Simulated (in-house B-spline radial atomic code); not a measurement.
# Cf³⁺: a fraction of an electron removed from 5f

How does the BHandHLYP energy of Cf³⁺ change when part of an electron is removed from 5f?

The numbers are computed with in-house B-spline radial atomic code version 1 (scalar-relativistic (spin-free one-electron X2C) BHandHLYP, spin-polarised, spherical fractional occupations, Fermi nucleus, basis-set limit), except any that are marked as measured or tabulated.

**1. Starting point**

* element: californium (Z = 98)
* charge: +3
* electrons: 95
* configuration: [Rn] 5f9
* Hamiltonian: scalar-relativistic (X2C)
* nucleus: Fermi, rms radius 5.843 fm

The outer shells:

[Rn] 5f9
```
[Rn] core
5f [↑↓][↑↓][↑ ][↑ ][↑ ][↑ ][↑ ]
```

Where spins are not typed, each open shell is filled with up spins first.

**2. The start, at fraction 0**

The run's settings:

```ini
Z = 98
electrons = 95.0
configuration = [Rn] 5f9
hamiltonian = x2c
method = bhandhlyp
spin_polarised = True
nucleus = fermi
rms_radius = 5.843482606682491
mass_number = 251
atomic_mass = 251.079587171
speed_of_light = 137.035999084
```

The program writes no log. Results of the run, from its result record (rounded, main fields):

```text
{
  "status": "converged",
  "scf [iteration, energy, orbital gradient]": [
    [1, -32926.2159414, 1.87],
    [2, -32941.5096456, 0.762],
    [3, -32952.6593292, 0.2],
    [4, -32953.3838035, 0.0592],
    [5, -32953.4573973, 0.026],
    [6, -32953.469463, 0.00609],
    [7, -32953.4700521, 0.00269],
    [8, -32953.4703372, 0.000464],
    [9, -32953.4703436, 3.69e-05],
    [10, -32953.4703437, 2.15e-06],
    [11, -32953.4703437, 4.45e-07]
  ],
  "energy [hartree]": {"total": -32953.4703437, "kinetic": 41889.2164346, "nuclear": -86427.676498, "coulomb": 12131.2567672, "exact_exchange": -268.794155325, "xc": -277.472892114},
  "orbitals [hartree, bohr; first row names the columns]": [
    ["name", "occ", "eps", "<r>", "<r^2>", "<1/r>", "r_max"],
    ["1s up", 1.0, -4974.1894, 0.011412, 0.00019082, 162.91, 0.0061001],
    ["1s down", 1.0, -4974.1895, 0.011412, 0.00019082, 162.91, 0.0061001],
    ["2s up", 1.0, -957.23852, 0.05087, 0.0031442, 39.405, 0.043439],
    ["2s down", 1.0, -957.23748, 0.050869, 0.0031441, 39.405, 0.043439],
    ["2p up", 3.0, -784.76675, 0.048398, 0.0028937, 27.028, 0.037076],
    ["2p down", 3.0, -784.76566, 0.048398, 0.0028936, 27.028, 0.037076],
    ["3s up", 1.0, -249.08424, 0.13349, 0.020571, 13.723, 0.12433],
    ["3s down", 1.0, -249.04701, 0.13348, 0.020568, 13.725, 0.12433],
    ["3p up", 3.0, -201.44731, 0.13858, 0.022421, 10.512, 0.12783],
    ["3p down", 3.0, -201.40524, 0.13857, 0.022418, 10.513, 0.12782],
    ["3d up", 5.0, -160.54255, 0.12777, 0.019087, 9.3738, 0.10532],
    ["3d down", 5.0, -160.50035, 0.12775, 0.019082, 9.375, 0.10531],
    ["4s up", 1.0, -67.464947, 0.28865, 0.094209, 5.7375, 0.27631],
    ["4s down", 1.0, -67.442309, 0.28868, 0.094222, 5.7359, 0.27633],
    ["4p up", 3.0, -51.740579, 0.31174, 0.11053, 4.6433, 0.29649],
    ["4p down", 3.0, -51.720996, 0.31174, 0.11051, 4.6427, 0.29652],
    ["4d up", 5.0, -36.209437, 0.32425, 0.12099, 4.1037, 0.3006],
    ["4d down", 5.0, -36.186577, 0.32417, 0.1209, 4.1037, 0.30063],
    ["5s up", 1.0, -16.585472, 0.59286, 0.39295, 2.5236, 0.56619],
    ["5s down", 1.0, -16.461408, 0.59115, 0.39066, 2.5339, 0.56526],
    ["5p up", 3.0, -11.523636, 0.66611, 0.49803, 2.0768, 0.62826],
    ["5p down", 3.0, -11.356853, 0.66376, 0.49453, 2.0862, 0.62681],
    ["4f up", 7.0, -20.784049, 0.31549, 0.11572, 3.7419, 0.25791],
    ["4f down", 7.0, -20.733533, 0.31563, 0.11579, 3.7398, 0.25814],
    ["5d up", 5.0, -6.2227076, 0.77571, 0.68324, 1.7166, 0.70574],
    ["5d down", 5.0, -5.9873518, 0.77277, 0.67826, 1.7247, 0.70337],
    ["6s up", 1.0, -3.3886381, 1.2942, 1.8711, 1.0546, 1.1883],
    ["6s down", 1.0, -3.2603966, 1.3081, 1.9121, 1.0386, 1.1937],
    ["6p up", 3.0, -2.0819859, 1.5771, 2.7912, 0.82559, 1.4117],
    ["6p down", 3.0, -1.9929079, 1.6062, 2.8957, 0.80583, 1.4268],
    ["5f up", 7.0, -1.4283516, 1.1034, 1.461, 1.1927, 0.86364],
    ["5f down", 2.0, -1.0119629, 1.1814, 1.7194, 1.1348, 0.87483]
  ],
  "sum_r [bohr^k]": {"-1": 936.1756, "1": 48.05337, "2": 49.15076}
}
```

Run time: 0.57 s. Hardware: 1 thread, shared host.

**3. 0.2 electron removed from 5f**

Changes to the settings of step 2:

```diff
@@ -1,4 +1,4 @@
 Z = 98
-electrons = 95.0
-configuration = [Rn] 5f9
+electrons = 94.8
+configuration = [Rn] 5f8.8
 hamiltonian = x2c
```

Results of the run:

```text
{
  "status": "converged",
  "scf [iteration, energy, orbital gradient]": [
    [1, -32926.1714045, 1.87],
    [2, -32941.722573, 0.754],
    [3, -32952.4721814, 0.201],
    [4, -32953.1751403, 0.0597],
    [5, -32953.2458436, 0.0247],
    [6, -32953.2572938, 0.006],
    [7, -32953.2578994, 0.00247],
    [8, -32953.2581325, 0.000413],
    [9, -32953.2581374, 3.13e-05],
    [10, -32953.2581374, 1.85e-06],
    [11, -32953.2581374, 3.66e-07]
  ],
  "energy [hartree]": {"total": -32953.2581374, "kinetic": 41889.1244668, "nuclear": -86415.9222272, "coulomb": 12119.7099258, "exact_exchange": -268.763111057, "xc": -277.407191811},
  "orbitals [hartree, bohr; first row names the columns]": [
    ["name", "occ", "eps", "<r>"],
    ["1s up", 1.0, -4974.3102, 0.011412],
    ["1s down", 1.0, -4974.3103, 0.011412],
    ["2s up", 1.0, -957.36158, 0.05087],
    ["2s down", 1.0, -957.36049, 0.050869],
    ["2p up", 3.0, -784.8897, 0.048398],
    ["2p down", 3.0, -784.88856, 0.048398],
    ["3s up", 1.0, -249.21032, 0.13349],
    ["3s down", 1.0, -249.17135, 0.13348],
    ["3p up", 3.0, -201.57347, 0.13858],
    ["3p down", 3.0, -201.52944, 0.13857],
    ["3d up", 5.0, -160.66857, 0.12777],
    ["3d down", 5.0, -160.62439, 0.12775],
    ["4s up", 1.0, -67.590477, 0.28865],
    ["4s down", 1.0, -67.566792, 0.28868],
    ["4p up", 3.0, -51.865926, 0.31174],
    ["4p down", 3.0, -51.845436, 0.31173],
    ["4d up", 5.0, -36.334767, 0.32425],
    ["4d down", 5.0, -36.31084, 0.32417],
    ["5s up", 1.0, -16.712488, 0.59284],
    ["5s down", 1.0, -16.58273, 0.59105],
    ["5p up", 3.0, -11.650451, 0.66603],
    ["5p down", 3.0, -11.476121, 0.66358],
    ["4f up", 7.0, -20.910037, 0.31549],
    ["4f down", 7.0, -20.857177, 0.31563],
    ["5d up", 5.0, -6.3483436, 0.77531],
    ["5d down", 5.0, -6.1025962, 0.77228],
    ["6s up", 1.0, -3.5007527, 1.2906],
    ["6s down", 1.0, -3.3672823, 1.3049],
    ["6p up", 3.0, -2.1846018, 1.5681],
    ["6p down", 3.0, -2.0916187, 1.5974],
    ["5f up", 7.0, -1.5460497, 1.0951],
    ["5f down", 1.8, -1.1104209, 1.1701]
  ],
  "sum_r [bohr^k]": {"-1": 936.0558, "1": 47.67358, "2": 48.3171},
  "energy_minus_base [hartree]": 0.212206249
}
```

It took 0.43 s on 1 thread, shared host.

energy_minus_base is the energy less that of the reference run.

**4. 0.25 electron removed from 5f**

Changes to the settings of step 3:

```diff
@@ -1,4 +1,4 @@
 Z = 98
-electrons = 94.8
-configuration = [Rn] 5f8.8
+electrons = 94.75
+configuration = [Rn] 5f8.75
 hamiltonian = x2c
```

Results of the run:

```text
{
  "status": "converged",
  "scf [iteration, energy, orbital gradient]": [
    [1, -32926.1575819, 1.87],
    [2, -32941.7721548, 0.752],
    [3, -32952.4222984, 0.2],
    [4, -32953.1198463, 0.0598],
    [5, -32953.1898569, 0.0244],
    [6, -32953.2011603, 0.00598],
    [7, -32953.201768, 0.00242],
    [8, -32953.2019897, 0.000401],
    [9, -32953.2019942, 3e-05],
    [10, -32953.2019942, 1.79e-06],
    [11, -32953.2019942, 3.49e-07]
  ],
  "energy [hartree]": {"total": -32953.2019942, "kinetic": 41889.0990357, "nuclear": -86412.9453575, "coulomb": 12116.790326, "exact_exchange": -268.755483526, "xc": -277.390514838},
  "orbitals [hartree, bohr; first row names the columns]": [
    ["name", "occ", "eps", "<r>"],
    ["1s up", 1.0, -4974.3408, 0.011412],
    ["1s down", 1.0, -4974.3409, 0.011412],
    ["2s up", 1.0, -957.39275, 0.05087],
    ["2s down", 1.0, -957.39165, 0.050869],
    ["2p up", 3.0, -784.92085, 0.048398],
    ["2p down", 3.0, -784.91969, 0.048398],
    ["3s up", 1.0, -249.24226, 0.13349],
    ["3s down", 1.0, -249.20286, 0.13348],
    ["3p up", 3.0, -201.60543, 0.13858],
    ["3p down", 3.0, -201.5609, 0.13857],
    ["3d up", 5.0, -160.70049, 0.12777],
    ["3d down", 5.0, -160.65582, 0.12775],
    ["4s up", 1.0, -67.622272, 0.28865],
    ["4s down", 1.0, -67.598322, 0.28868],
    ["4p up", 3.0, -51.897674, 0.31174],
    ["4p down", 3.0, -51.876955, 0.31173],
    ["4d up", 5.0, -36.36651, 0.32425],
    ["4d down", 5.0, -36.342312, 0.32417],
    ["5s up", 1.0, -16.74464, 0.59284],
    ["5s down", 1.0, -16.613441, 0.59103],
    ["5p up", 3.0, -11.682541, 0.66601],
    ["5p down", 3.0, -11.506303, 0.66353],
    ["4f up", 7.0, -20.941947, 0.31549],
    ["4f down", 7.0, -20.888494, 0.31563],
    ["5d up", 5.0, -6.380118, 0.7752],
    ["5d down", 5.0, -6.1317494, 0.77215],
    ["6s up", 1.0, -3.5290465, 1.2897],
    ["6s down", 1.0, -3.3942639, 1.304],
    ["6p up", 3.0, -2.2104889, 1.5659],
    ["6p down", 3.0, -2.1165256, 1.5952],
    ["5f up", 7.0, -1.5758031, 1.0931],
    ["5f down", 1.75, -1.1353305, 1.1674]
  ],
  "sum_r [bohr^k]": {"-1": 936.0255, "1": 47.5799, "2": 48.1143},
  "energy_minus_base [hartree]": 0.268349474
}
```

Wall time 0.43 s (1 thread, shared host).

**5. 0.47 electron removed from 5f**

Changes to the settings of step 4:

```diff
@@ -1,4 +1,4 @@
 Z = 98
-electrons = 94.75
-configuration = [Rn] 5f8.75
+electrons = 94.53
+configuration = [Rn] 5f8.53
 hamiltonian = x2c
```

Results of the run:

```text
{
  "status": "converged",
  "scf [iteration, energy, orbital gradient]": [
    [1, -32926.1402679, 1.87],
    [2, -32941.985963, 0.742],
    [3, -32952.1896908, 0.2],
    [4, -32952.8617127, 0.0601],
    [5, -32952.9286252, 0.023],
    [6, -32952.9392734, 0.00585],
    [7, -32952.939876, 0.00221],
    [8, -32952.940053, 0.000353],
    [9, -32952.9400563, 2.5e-05],
    [10, -32952.9400563, 1.53e-06],
    [11, -32952.9400563, 2.81e-07]
  ],
  "energy [hartree]": {"total": -32952.9400563, "kinetic": 41888.9752268, "nuclear": -86399.6704132, "coulomb": 12103.7937484, "exact_exchange": -268.722629959, "xc": -277.315988404},
  "orbitals [hartree, bohr; first row names the columns]": [
    ["name", "occ", "eps", "<r>"],
    ["1s up", 1.0, -4974.4772, 0.011412],
    ["1s down", 1.0, -4974.4773, 0.011412],
    ["2s up", 1.0, -957.53179, 0.05087],
    ["2s down", 1.0, -957.53063, 0.05087],
    ["2p up", 3.0, -785.05977, 0.048398],
    ["2p down", 3.0, -785.05855, 0.048398],
    ["3s up", 1.0, -249.38475, 0.13349],
    ["3s down", 1.0, -249.34339, 0.13348],
    ["3p up", 3.0, -201.74802, 0.13858],
    ["3p down", 3.0, -201.70128, 0.13857],
    ["3d up", 5.0, -160.84292, 0.12777],
    ["3d down", 5.0, -160.79602, 0.12775],
    ["4s up", 1.0, -67.764078, 0.28864],
    ["4s down", 1.0, -67.738947, 0.28867],
    ["4p up", 3.0, -52.03926, 0.31174],
    ["4p down", 3.0, -52.017516, 0.31173],
    ["4d up", 5.0, -36.508069, 0.32425],
    ["4d down", 5.0, -36.482666, 0.32417],
    ["5s up", 1.0, -16.887928, 0.59281],
    ["5s down", 1.0, -16.750311, 0.59092],
    ["5p up", 3.0, -11.825511, 0.6659],
    ["5p down", 3.0, -11.640787, 0.66333],
    ["4f up", 7.0, -21.084253, 0.31548],
    ["4f down", 7.0, -21.028156, 0.31563],
    ["5d up", 5.0, -6.521599, 0.77473],
    ["5d down", 5.0, -6.2615897, 0.77158],
    ["6s up", 1.0, -3.6547471, 1.2857],
    ["6s down", 1.0, -3.5141701, 1.3004],
    ["6p up", 3.0, -2.3254601, 1.5562],
    ["6p down", 3.0, -2.2271671, 1.5857],
    ["5f up", 7.0, -1.7082287, 1.0845],
    ["5f down", 1.53, -1.2462877, 1.156]
  ],
  "sum_r [bohr^k]": {"-1": 935.8902, "1": 47.17339, "2": 47.24652},
  "energy_minus_base [hartree]": 0.530287342
}
```

Run time: 0.42 s. Hardware: 1 thread, shared host.

**6. 0.5 electron removed from 5f**

Changes to the settings of step 5:

```diff
@@ -1,4 +1,4 @@
 Z = 98
-electrons = 94.53
-configuration = [Rn] 5f8.53
+electrons = 94.5
+configuration = [Rn] 5f8.5
 hamiltonian = x2c
```

Results of the run:

```text
{
  "status": "converged",
  "scf [iteration, energy, orbital gradient]": [
    [1, -32926.1422081, 1.87],
    [2, -32942.014115, 0.741],
    [3, -32952.1562447, 0.2],
    [4, -32952.8246169, 0.0601],
    [5, -32952.8911048, 0.0229],
    [6, -32952.9016632, 0.00583],
    [7, -32952.9022636, 0.00218],
    [8, -32952.9024352, 0.000347],
    [9, -32952.9024384, 2.44e-05],
    [10, -32952.9024384, 1.5e-06],
    [11, -32952.9024384, 2.73e-07]
  ],
  "energy [hartree]": {"total": -32952.9024384, "kinetic": 41888.9568152, "nuclear": -86397.8382724, "coulomb": 12102.002948, "exact_exchange": -268.71824486, "xc": -277.30568448},
  "orbitals [hartree, bohr; first row names the columns]": [
    ["name", "occ", "eps", "<r>"],
    ["1s up", 1.0, -4974.4961, 0.011412],
    ["1s down", 1.0, -4974.4962, 0.011412],
    ["2s up", 1.0, -957.55099, 0.05087],
    ["2s down", 1.0, -957.54982, 0.05087],
    ["2p up", 3.0, -785.07894, 0.048398],
    ["2p down", 3.0, -785.07772, 0.048398],
    ["3s up", 1.0, -249.40442, 0.13349],
    ["3s down", 1.0, -249.3628, 0.13348],
    ["3p up", 3.0, -201.7677, 0.13858],
    ["3p down", 3.0, -201.72066, 0.13857],
    ["3d up", 5.0, -160.86258, 0.12777],
    ["3d down", 5.0, -160.81537, 0.12775],
    ["4s up", 1.0, -67.783651, 0.28864],
    ["4s down", 1.0, -67.758357, 0.28867],
    ["4p up", 3.0, -52.058802, 0.31174],
    ["4p down", 3.0, -52.036917, 0.31173],
    ["4d up", 5.0, -36.527607, 0.32425],
    ["4d down", 5.0, -36.502037, 0.32417],
    ["5s up", 1.0, -16.907692, 0.5928],
    ["5s down", 1.0, -16.769191, 0.5909],
    ["5p up", 3.0, -11.845226, 0.66588],
    ["5p down", 3.0, -11.659333, 0.6633],
    ["4f up", 7.0, -21.103894, 0.31548],
    ["4f down", 7.0, -21.047432, 0.31563],
    ["5d up", 5.0, -6.5410985, 0.77466],
    ["5d down", 5.0, -6.2794886, 0.77151],
    ["6s up", 1.0, -3.6720369, 1.2851],
    ["6s down", 1.0, -3.5306672, 1.2999],
    ["6p up", 3.0, -2.3412698, 1.5549],
    ["6p down", 3.0, -2.2423844, 1.5844],
    ["5f up", 7.0, -1.7264736, 1.0833],
    ["5f down", 1.5, -1.2615858, 1.1545]
  ],
  "sum_r [bohr^k]": {"-1": 935.8715, "1": 47.11865, "2": 47.13112},
  "energy_minus_base [hartree]": 0.567905258
}
```

Wall time 0.43 s (1 thread, shared host).

**7. 0.62 electron removed from 5f**

Changes to the settings of step 6:

```diff
@@ -1,4 +1,4 @@
 Z = 98
-electrons = 94.5
-configuration = [Rn] 5f8.5
+electrons = 94.38
+configuration = [Rn] 5f8.38
 hamiltonian = x2c
```

Results of the run:

```text
{
  "status": "converged",
  "scf [iteration, energy, orbital gradient]": [
    [1, -32926.1380984, 1.87],
    [2, -32942.1185229, 0.735],
    [3, -32952.0175069, 0.199],
    [4, -32952.6715454, 0.0603],
    [5, -32952.736402, 0.0222],
    [6, -32952.7466141, 0.00575],
    [7, -32952.747205, 0.00207],
    [8, -32952.7473567, 0.000325],
    [9, -32952.7473594, 2.21e-05],
    [10, -32952.7473594, 1.39e-06],
    [11, -32952.7473594, 2.42e-07]
  ],
  "energy [hartree]": {"total": -32952.7473594, "kinetic": 41888.8794286, "nuclear": -86390.4581743, "coulomb": 12094.7964746, "exact_exchange": -268.700948168, "xc": -277.264140085},
  "orbitals [hartree, bohr; first row names the columns]": [
    ["name", "occ", "eps", "<r>"],
    ["1s up", 1.0, -4974.5719, 0.011412],
    ["1s down", 1.0, -4974.572, 0.011412],
    ["2s up", 1.0, -957.62831, 0.05087],
    ["2s down", 1.0, -957.62711, 0.05087],
    ["2p up", 3.0, -785.1562, 0.048398],
    ["2p down", 3.0, -785.15494, 0.048398],
    ["3s up", 1.0, -249.48368, 0.13349],
    ["3s down", 1.0, -249.44097, 0.13348],
    ["3p up", 3.0, -201.84702, 0.13858],
    ["3p down", 3.0, -201.79874, 0.13857],
    ["3d up", 5.0, -160.9418, 0.12777],
    ["3d down", 5.0, -160.89335, 0.12775],
    ["4s up", 1.0, -67.862498, 0.28864],
    ["4s down", 1.0, -67.836547, 0.28867],
    ["4p up", 3.0, -52.137521, 0.31174],
    ["4p down", 3.0, -52.115066, 0.31173],
    ["4d up", 5.0, -36.606308, 0.32425],
    ["4d down", 5.0, -36.580067, 0.32416],
    ["5s up", 1.0, -16.98728, 0.59279],
    ["5s down", 1.0, -16.845215, 0.59084],
    ["5p up", 3.0, -11.924598, 0.66582],
    ["5p down", 3.0, -11.734002, 0.66318],
    ["4f up", 7.0, -21.183012, 0.31547],
    ["4f down", 7.0, -21.12508, 0.31563],
    ["5d up", 5.0, -6.6195795, 0.77438],
    ["5d down", 5.0, -6.3515362, 0.77118],
    ["6s up", 1.0, -3.7415423, 1.2829],
    ["6s down", 1.0, -3.5969967, 1.2978],
    ["6p up", 3.0, -2.4048171, 1.5497],
    ["6p down", 3.0, -2.3035576, 1.5792],
    ["5f up", 7.0, -1.7998907, 1.0788],
    ["5f down", 1.38, -1.3231706, 1.1486]
  ],
  "sum_r [bohr^k]": {"-1": 935.7963, "1": 46.90123, "2": 46.67617},
  "energy_minus_base [hartree]": 0.722984303
}
```

It took 0.42 s on 1 thread, shared host.

**8. 0.7 electron removed from 5f**

Changes to the settings of step 7:

```diff
@@ -1,4 +1,4 @@
 Z = 98
-electrons = 94.38
-configuration = [Rn] 5f8.38
+electrons = 94.3
+configuration = [Rn] 5f8.3
 hamiltonian = x2c
```

Results of the run:

```text
{
  "status": "converged",
  "scf [iteration, energy, orbital gradient]": [
    [1, -32926.137036, 1.87],
    [2, -32942.1836946, 0.731],
    [3, -32951.9209808, 0.199],
    [4, -32952.5653546, 0.0608],
    [5, -32952.6291426, 0.0218],
    [6, -32952.6391267, 0.00569],
    [7, -32952.6397095, 0.00201],
    [8, -32952.6398492, 0.000311],
    [9, -32952.6398516, 2.06e-05],
    [10, -32952.6398516, 1.32e-06],
    [11, -32952.6398516, 2.24e-07]
  ],
  "energy [hartree]": {"total": -32952.6398516, "kinetic": 41888.8244763, "nuclear": -86385.4928594, "coulomb": 12089.9543306, "exact_exchange": -268.689642111, "xc": -277.23615702},
  "orbitals [hartree, bohr; first row names the columns]": [
    ["name", "occ", "eps", "<r>"],
    ["1s up", 1.0, -4974.6229, 0.011412],
    ["1s down", 1.0, -4974.6231, 0.011412],
    ["2s up", 1.0, -957.68035, 0.05087],
    ["2s down", 1.0, -957.67912, 0.05087],
    ["2p up", 3.0, -785.20818, 0.048398],
    ["2p down", 3.0, -785.2069, 0.048398],
    ["3s up", 1.0, -249.53703, 0.13349],
    ["3s down", 1.0, -249.49358, 0.13348],
    ["3p up", 3.0, -201.90039, 0.13858],
    ["3p down", 3.0, -201.85129, 0.13857],
    ["3d up", 5.0, -160.99511, 0.12777],
    ["3d down", 5.0, -160.94583, 0.12775],
    ["4s up", 1.0, -67.915549, 0.28864],
    ["4s down", 1.0, -67.889156, 0.28867],
    ["4p up", 3.0, -52.190484, 0.31174],
    ["4p down", 3.0, -52.167645, 0.31173],
    ["4d up", 5.0, -36.659258, 0.32425],
    ["4d down", 5.0, -36.632566, 0.32416],
    ["5s up", 1.0, -17.0408, 0.59277],
    ["5s down", 1.0, -16.89634, 0.5908],
    ["5p up", 3.0, -11.977962, 0.66578],
    ["5p down", 3.0, -11.784206, 0.6631],
    ["4f up", 7.0, -21.236243, 0.31547],
    ["4f down", 7.0, -21.177322, 0.31563],
    ["5d up", 5.0, -6.6723229, 0.7742],
    ["5d down", 5.0, -6.3999635, 0.77097],
    ["6s up", 1.0, -3.7881818, 1.2814],
    ["6s down", 1.0, -3.6415145, 1.2965],
    ["6p up", 3.0, -2.4474519, 1.5462],
    ["6p down", 3.0, -2.344606, 1.5758],
    ["5f up", 7.0, -1.8492189, 1.0758],
    ["5f down", 1.3, -1.364571, 1.1448]
  ],
  "sum_r [bohr^k]": {"-1": 935.7457, "1": 46.75765, "2": 46.37854},
  "energy_minus_base [hartree]": 0.830492087
}
```

Run time: 0.41 s. Hardware: 1 thread, shared host.

(Continued in part 2 of 2.)
